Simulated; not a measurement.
# F2HInS: one molecule under many settings, part 2 of 2

Gaussian basis; the settings change from run to run. The steps go on from the part before.

## 7. SVWN5/def2-TZVPP

This run has coordinates scaled by 1.25, high accuracy.

The input, in.yaml:

```yaml
crystal:
  periodic: [false, false, false]
  atoms:
    - {symbol: F, position_ang: [-0.885614, -1.706798, 1.720520]}
    - {symbol: In, position_ang: [0.539880, -0.468851, 0.210894]}
    - {symbol: F, position_ang: [2.802667, -1.303017, 0.217461]}
    - {symbol: S, position_ang: [-0.419270, 1.769988, -1.410109]}
    - {symbol: H, position_ang: [-1.975413, 1.616427, -0.790516]}
basis:
  gaussian: {orbitals: def2-TZVPP}
hamiltonian: {xc: {name: SVWN5}}
accuracy: high
output: {forces: true}
```

Run with:

```bash
$ dft run in.yaml --threads 4 --pin off --events-out ev --progress --plain --max-ram 10444MiB
```

The program printed:

```text
Functional definition: SVWN5
  name "SVWN5"
  cite "Dirac, Proc. Camb. Phil. Soc. 26, 376 (1930) doi:10.1017/S0305004100016108"
  cite "Slater, Phys. Rev. 81, 385 (1951) doi:10.1103/PhysRev.81.385"
  cite "Vosko, Wilk & Nusair, Can. J. Phys. 58, 1200 (1980) doi:10.1139/p80-159"
  exchange = slater_x
  correlation = vwn5_c
2787 factors; integrals over basis functions are off by at most 1.7e-7 eV
mean field evaluation 1: about -21371.3749 eV, gradient 6.9e1 eV
mean field evaluation 2: about -20929.1218 eV, gradient 3.3e2 eV
mean field evaluation 4: about -21368.8983 eV, gradient 6.2e1 eV
mean field evaluation 8: about -21380.3542 eV, gradient 1.7e-1 eV
mean field evaluation 16: about -21380.3543 eV, gradient 4.7e-8 eV
mean field evaluation 32: about -21379.5418 eV, gradient 1.0e1 eV
mean field -21380.35433229 eV, -785.7135295871 hartree, gradient 4.7e-8 eV, S^2 0.000000; 2 other end points of the search recorded, 0 dependent functions left out
the calculation of the forces begins
reference -21380.35433815 eV, -785.7135298023 hartree; 28, 28 occupied and 140, 140 virtual orbitals, 2787 factors
Total energy: -21380.35433815 eV, -785.7135298023 hartree
Atom 0 at    -0.885614    -1.706798     1.720520 Å, force     1.835970     1.669441    -2.008739 eV/Å
Atom 1 at     0.539880    -0.468851     0.210894 Å, force     0.401948    -1.126243     0.840844 eV/Å
Atom 2 at     2.802667    -1.303017     0.217461 Å, force    -3.018978     1.156689    -0.046328 eV/Å
Atom 3 at    -0.419270     1.769988    -1.410109 Å, force    -2.589994    -1.951477     2.486850 eV/Å
Atom 4 at    -1.975413     1.616427    -0.790516 Å, force     3.371054     0.251589    -1.272627 eV/Å
Dipole moment:    -0.482813     0.755416    -0.497093 e Å
```

It took 4 s on 4 threads of Arm Neoverse V2, shared host; peak memory 0.53 GiB.

Largest force 4.087 eV/Å, dipole 4.92 D.

## 8. wB97X-V/def2-SVP

Set apart from the defaults: charge -1, multiplicity 2, atoms shaken by 0.03 Å, high accuracy.

The input, in.yaml:

```yaml
crystal:
  periodic: [false, false, false]
  atoms:
    - {symbol: F, position_ang: [-0.744488, -1.344592, 1.425207]}
    - {symbol: In, position_ang: [0.454839, -0.371984, 0.160428]}
    - {symbol: F, position_ang: [2.219509, -0.982033, 0.147540]}
    - {symbol: S, position_ang: [-0.343670, 1.408334, -1.168113]}
    - {symbol: H, position_ang: [-1.605653, 1.323224, -0.651231]}
basis:
  gaussian: {orbitals: def2-SVP}
total_charge: -1
magnetization: {spin_polarized: true, initial_magnetization: 1}
hamiltonian: {xc: {name: wB97X-V}}
accuracy: high
```

The command is unchanged.

The program printed:

```text
Functional definition: wB97X-V
  name "wB97X-V"
  cite "Mardirossian & Head-Gordon, Phys. Chem. Chem. Phys. 16, 9904 (2014) doi:10.1039/C3CP54374A"
  cite "Becke, J. Chem. Phys. 107, 8554 (1997) doi:10.1063/1.475007"
  cite "Vydrov & Van Voorhis, J. Chem. Phys. 133, 244103 (2010) doi:10.1063/1.3521275"
  parameter omega = 0.3/bohr
  parameter cx = 0.167
  parameter cx1 = 0.603
  parameter cx2 = 1.194
  parameter css0 = 0.556
  parameter css1 = -0.257
  parameter cos0 = 1.219
  parameter cos1 = -1.850
  parameter b = 6.0
  parameter c = 0.01
  exchange = spin_sum(e_x_unif_sr(omega)*poly(b97_u_x, 1 - cx, cx1, cx2)) + cx*exact_x_sr(omega) + exact_x_lr(omega)
  correlation = spin_sum(e_c_pw_same_spin*poly(b97_u_same, css0, css1))
      + integral(e_c_pw_opposite_spin*poly(b97_u_opposite, cos0, cos1)) + vv10(b, c)
1645 factors; integrals over basis functions are off by at most 8.8e-9 eV
334 factors; integrals over basis functions are off by at most 1.5e-9 eV
mean field evaluation 1: about -21448.4743 eV, gradient 1.3e1 eV
mean field evaluation 2: about -21448.8725 eV, gradient 1.5e1 eV
mean field evaluation 4: about -21449.5128 eV, gradient 6.8e-1 eV
mean field evaluation 8: about -21449.5849 eV, gradient 3.9e-2 eV
mean field evaluation 16: about -21449.5850 eV, gradient 1.7e-3 eV
mean field evaluation 32: about -21449.5850 eV, gradient 2.7e-7 eV
mean field -21449.58495842 eV, -788.2577081711 hartree, gradient 6.1e-8 eV, S^2 0.754121; 2 other end points of the search recorded, 0 dependent functions left out
reference -21449.58495824 eV, -788.2577081643 hartree; 29, 28 occupied and 48, 49 virtual orbitals, 1645 factors
Total energy: -21449.58495824 eV, -788.2577081643 hartree
```

It took 26 s on 4 threads of Arm Neoverse V2, shared host; peak memory 0.71 GiB.

⟨S²⟩ 0.754.

## 9. BCCD(T)/def2-mTZVPP

Options: charge -1, multiplicity 2, correlated electrons set to outside_noble_gas.

The input, in.yaml:

```yaml
crystal:
  periodic: [false, false, false]
  atoms:
    - {symbol: F, position_ang: [-0.708491, -1.365438, 1.376416]}
    - {symbol: In, position_ang: [0.431904, -0.375081, 0.168715]}
    - {symbol: F, position_ang: [2.242133, -1.042414, 0.173969]}
    - {symbol: S, position_ang: [-0.335416, 1.415990, -1.128087]}
    - {symbol: H, position_ang: [-1.580330, 1.293142, -0.632413]}
basis:
  gaussian: {orbitals: def2-mTZVPP}
total_charge: -1
magnetization: {spin_polarized: true, initial_magnetization: 1}
hamiltonian: {xc: {name: HF}}
correlation: {method: bccd_t, electrons: outside_noble_gas}
```

Same command.

The program printed:

```text
Functional definition: HF
  name "HF"
  cite "Fock, Z. Phys. 61, 126 (1930) doi:10.1007/BF01340294"
  parent pbe
  exchange = exact_x
  correlation = 0
1143 factors; integrals over basis functions are off by at most 1.0e-3 eV
mean field evaluation 1: about -21397.0580 eV, gradient 1.5e1 eV
mean field evaluation 2: about -21397.1071 eV, gradient 1.5e1 eV
mean field evaluation 4: about -21398.3803 eV, gradient 1.6e0 eV
mean field evaluation 8: about -21398.4194 eV, gradient 3.0e-1 eV
mean field evaluation 16: about -21398.4216 eV, gradient 4.1e-4 eV
mean field evaluation 32: about -21398.4216 eV, gradient 3.9e-7 eV
mean field evaluation 64: about -21398.4216 eV, gradient 1.8e-4 eV
mean field evaluation 96: about -21398.4184 eV, gradient 9.4e-2 eV
mean field evaluation 128: about -21398.3941 eV, gradient 7.1e-1 eV
mean field evaluation 160: about -21397.7993 eV, gradient 1.2e-3 eV
mean field evaluation 192: about -21396.2297 eV, gradient 9.0e-1 eV
mean field evaluation 224: about -21395.9502 eV, gradient 1.6e0 eV
mean field evaluation 256: about -21396.5082 eV, gradient 1.0e0 eV
mean field evaluation 288: about -21396.6410 eV, gradient 2.1e0 eV
mean field evaluation 320: about -21395.2752 eV, gradient 4.7e-3 eV
mean field -21398.42156171 eV, -786.3774880216 hartree, gradient 5.1e-9 eV, S^2 0.758551; 9 other end points of the search recorded, 0 dependent functions left out
determinant -21398.42156171 eV, -786.3774880216 hartree, with singles and doubles -21416.72538586 eV, -787.0501411525 hartree
determinant -21397.79929160 eV, -786.3546200172 hartree, with singles and doubles -21415.90259056 eV, -787.0199039831 hartree
determinant -21396.45477068 eV, -786.3052097846 hartree, with singles and doubles -21414.64015881 eV, -786.9735104717 hartree
determinant -21396.24261171 eV, -786.2974130861 hartree, with singles and doubles -21414.52942682 eV, -786.9694411464 hartree
determinant -21395.27521396 eV, -786.2618618745 hartree, with singles and doubles -21413.33277460 eV, -786.9254649884 hartree
16 core orbitals not correlated, not the lowest: weight in the atoms' cores, before any rotation towards them, 0.824 or more for the frozen orbitals, at most 0.174 for the correlated occupied ones
reference -21398.42156171 eV, -786.3774880216 hartree; 13, 12 occupied and 87, 88 virtual orbitals, 1143 factors
second order -17.98721525 eV of doubles, -0.00000000 eV of singles
cycle   1  -18.23293441 eV  change    7.1e-2 eV  update   1.8e-2
cycle   2  -18.23716251 eV  change   -4.2e-3 eV  update   6.2e-3
cycle   3  -18.24142157 eV  change   -4.3e-3 eV  update   2.0e-3
cycle   4  -18.23872435 eV  change    2.7e-3 eV  update   1.0e-3
cycle   5  -18.23874583 eV  change   -2.1e-5 eV  update   7.6e-4
cycle   6  -18.23942469 eV  change   -6.8e-4 eV  update   4.9e-4
cycle   7  -18.23918573 eV  change    2.4e-4 eV  update   3.2e-4
cycle   8  -18.23899482 eV  change    1.9e-4 eV  update   2.1e-4
cycle   9  -18.23905008 eV  change   -5.5e-5 eV  update   1.5e-4
cycle  10  -18.23906632 eV  change   -1.6e-5 eV  update   7.4e-5
cycle  11  -18.23906777 eV  change   -1.5e-6 eV  update   3.7e-5
cycle  12  -18.23910987 eV  change   -4.2e-5 eV  update   1.6e-5
cycle  13  -18.23909659 eV  change    1.3e-5 eV  update   6.7e-6
perturbative correction -0.67751498 eV, -0.0248982163 hartree
Total energy: -21417.33817328 eV, -787.0726606748 hartree
```

Wall time 44 s (4 threads of Arm Neoverse V2, shared host); peak memory 1.4 GiB.

⟨S²⟩ 0.759.

## 10. The runs in one table

| level | charge | multiplicity | geometry | functions | energy (eV) | time |
| --- | --- | --- | --- | --- | --- | --- |
| RPBE/STO-3G | 0 | 1 | relaxed | 47 | -170774.016 | 0.5 s |
| wB97X/def2-mTZVP | 0 | 3 | relaxed | 99 | -21459.303 | 9.5 s |
| r2SCANh/ANO-RCC-VTZP | 0 | 1 | relaxed | 176 | -176350.146 | 8.5 s |
| revPBE/x2c-TZVPPall | 1 | 2 | shaken | 178 | -176335.821 | 17 s |
| HF/def2-mTZVPP | 0 | 1 | relaxed | 116 | -21398.651 | 0.35 s |
| SVWN5/def2-TZVPP | 0 | 1 | scaled | 168 | -21380.354 | 4 s |
| wB97X-V/def2-SVP | -1 | 2 | shaken | 77 | -21449.585 | 26 s |
| BCCD(T)/def2-mTZVPP | -1 | 2 | relaxed | 116 | -21417.338 | 44 s |

## 11. Results

This closing draws on all 2 parts.

| quantity | value |
| --- | --- |
| runs | 8 |
| quickest | HF/def2-mTZVPP, 0.35 s |
| slowest | BCCD(T)/def2-mTZVPP, 44 s |
| spread of total energies, same state and geometry | 154951.5 eV |
| dipole, same state and geometry | 0.58 to 2.90 D |

**Reading.** Run time spans a factor of 124, from HF/def2-mTZVPP to BCCD(T)/def2-mTZVPP. The jobs differ in tasks and options as well as level. The totals spread over 154951 eV; they can't be compared across methods or bases. At the PBE0-D4/def2-TZVP geometry and in the same state, runs without warnings or point charges leave forces up to 1.42 eV/Å (RPBE/STO-3G), against 4.1 eV/Å where the atoms were moved.
